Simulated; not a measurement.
# Ionising nickel step by step, Ni to Ni¹³⁺

How much does each further electron of nickel cost? Each ion is computed in its NIST ground configuration. Each value is a difference of total energies (Δ-SCF).

Program: a radial shooting solver on a logarithmic mesh, Libxc functionals. Level of theory: scalar-relativistic Kohn-Sham, PBE, spin-polarised, spherical densities, finite nucleus; open shells are filled with parallel spins first. These are calculated values, not measurements, unless marked.

## 1. The system

| Quantity | Value |
| --- | --- |
| element | nickel (Z = 28) |
| charges | 0 to 13 |
| first configuration | [Ar] 3d8 4s2 |
| last configuration | [Ne] 3s2 3p3 |

Outer shells as boxes (Hund's rule):

Ni
```
[Ar] core
3d [↑↓][↑↓][↑↓][↑ ][↑ ]
4s [↑↓]
```

Ni¹³⁺
```
[Ne] core
3s [↑↓]
3p [↑ ][↑ ][↑ ]
```

## 2. Ni, [Ar] 3d8 4s2

The run's settings:

```text
Z 28
configuration [Ar] 3d8 4s2
relativity scalar-relativistic
functional pbe,pbe
spin polarised
nucleus finite rms 3.7757 fm
c 137.035999084
```

## 3. Ni⁺, [Ar] 3d9

Changes since step 2:

```diff
@@ -1,3 +1,3 @@
 Z 28
-configuration [Ar] 3d8 4s2
+configuration [Ar] 3d9 4s0 4p0
 relativity scalar-relativistic
```

## 4. Ni²⁺, [Ar] 3d8

Changes since step 3:

```diff
@@ -1,3 +1,3 @@
 Z 28
-configuration [Ar] 3d9 4s0 4p0
+configuration [Ar] 3d8
 relativity scalar-relativistic
```

## 5. Ni³⁺, [Ar] 3d7

Changes since step 4:

```diff
@@ -1,3 +1,3 @@
 Z 28
-configuration [Ar] 3d8
+configuration [Ar] 3d7
 relativity scalar-relativistic
```

## 6. Ni⁴⁺, [Ar] 3d6

Changes since step 5:

```diff
@@ -1,3 +1,3 @@
 Z 28
-configuration [Ar] 3d7
+configuration [Ar] 3d6
 relativity scalar-relativistic
```

## 7. Ni⁵⁺, [Ar] 3d5

Changes since step 6:

```diff
@@ -1,3 +1,3 @@
 Z 28
-configuration [Ar] 3d6
+configuration [Ar] 3d5
 relativity scalar-relativistic
```

## 8. Ni⁶⁺, [Ar] 3d4

Changes since step 7:

```diff
@@ -1,3 +1,3 @@
 Z 28
-configuration [Ar] 3d5
+configuration [Ar] 3d4 4s0 4p0
 relativity scalar-relativistic
```

## 9. Ni⁷⁺, [Ar] 3d3

Changes since step 8:

```diff
@@ -1,3 +1,3 @@
 Z 28
-configuration [Ar] 3d4 4s0 4p0
+configuration [Ar] 3d3
 relativity scalar-relativistic
```

## 10. Ni⁸⁺, [Ar] 3d2

Changes since step 9:

```diff
@@ -1,3 +1,3 @@
 Z 28
-configuration [Ar] 3d3
+configuration [Ar] 3d2
 relativity scalar-relativistic
```

## 11. Ni⁹⁺, [Ar] 3d1

Changes since step 10:

```diff
@@ -1,3 +1,3 @@
 Z 28
-configuration [Ar] 3d2
+configuration [Ar] 3d1
 relativity scalar-relativistic
```

## 12. Ni¹⁰⁺, [Ar]

Changes since step 11:

```diff
@@ -1,3 +1,3 @@
 Z 28
-configuration [Ar] 3d1
+configuration [Ar]
 relativity scalar-relativistic
```

## 13. Ni¹¹⁺, [Ne] 3s2 3p5

Changes since step 12:

```diff
@@ -1,3 +1,3 @@
 Z 28
-configuration [Ar]
+configuration [Ne] 3s2 3p5
 relativity scalar-relativistic
```

## 14. Ni¹²⁺, [Ne] 3s2 3p4

Changes since step 13:

```diff
@@ -1,3 +1,3 @@
 Z 28
-configuration [Ne] 3s2 3p5
+configuration [Ne] 3s2 3p4
 relativity scalar-relativistic
```

## 15. Ni¹³⁺, [Ne] 3s2 3p3

Changes since step 14:

```diff
@@ -1,3 +1,3 @@
 Z 28
-configuration [Ne] 3s2 3p4
+configuration [Ne] 3s2 3p3 4s0 3d0
 relativity scalar-relativistic
```

**Question.** What will these runs give? Wanted: for each run, species; configuration; Δ-SCF; −ε(HOMO); NIST; error.

**Answer**, as computed:

| species | configuration | Δ-SCF (eV) | −ε(HOMO) (eV) | NIST (eV) | error (%) |
| --- | --- | --- | --- | --- | --- |
| Ni | [Ar] 3d8 4s2 | 7.076 | 5.462 | 7.640 (exp.) | -7.4 |
| Ni⁺ | [Ar] 3d9 | 19.559 | 12.478 | 18.169 (exp.) | +7.7 |
| Ni²⁺ | [Ar] 3d8 | 35.925 | 27.228 | 35.19 (exp.) | +2.1 |
| Ni³⁺ | [Ar] 3d7 | 55.065 | 45.083 | 54.9 (semi-emp.) | +0.3 |
| Ni⁴⁺ | [Ar] 3d6 | 76.482 | 65.431 | 76.1 (semi-emp.) | +0.6 |
| Ni⁵⁺ | [Ar] 3d5 | 107.62 | 94.915 | 108 (semi-emp.) | -0.4 |
| Ni⁶⁺ | [Ar] 3d4 | 134.27 | 120.65 | 132 (theory) | +1.7 |
| Ni⁷⁺ | [Ar] 3d3 | 162.67 | 148.20 | 162 (theory) | +0.4 |
| Ni⁸⁺ | [Ar] 3d2 | 192.69 | 177.43 | 193.2 (semi-emp.) | -0.3 |
| Ni⁹⁺ | [Ar] 3d1 | 224.20 | 208.22 | 224.7 (semi-emp.) | -0.2 |
| Ni¹⁰⁺ | [Ar] | 320.47 | 304.75 | 320 (semi-emp.) | +0.3 |
| Ni¹¹⁺ | [Ne] 3s2 3p5 | 352.24 | 336.36 | 351.6 (semi-emp.) | +0.2 |
| Ni¹²⁺ | [Ne] 3s2 3p4 | 384.09 | 368.25 | 384.5 (semi-emp.) | -0.1 |

What this shows: Reference values: NIST Atomic Spectra Database (exp. measured, semi-emp. semi-empirical, theory a theoretical value adopted there). The steepest step, after dividing by the final charge, comes at Ni⁺ in [Ar] 3d9, where the value goes from 7.076 to 19.559 eV. There the highest level belongs to another shell. Against the measured or semi-empirical entries the Δ-SCF values err by +0.2 % on average (signed), at worst +7.7 % (Ni⁺). Minus the highest eigenvalue gives 64 to 96 % of the Δ-SCF value along the ladder. Open shells are spherical and high-spin; term and fine-structure splittings are not resolved.

**Sources of the measured values.**

NIST Atomic Spectra Database reports: ionisation energy of Ni 7.63988 eV; ionisation energy of Ni⁺ 18.1688 eV; ionisation energy of Ni²⁺ 35.187 ± 0.019 eV.

Run times: 14 timed runs behind this took 0.1 to 0.18 s of wall time each (median 0.12 s), on one thread (processor not recorded).
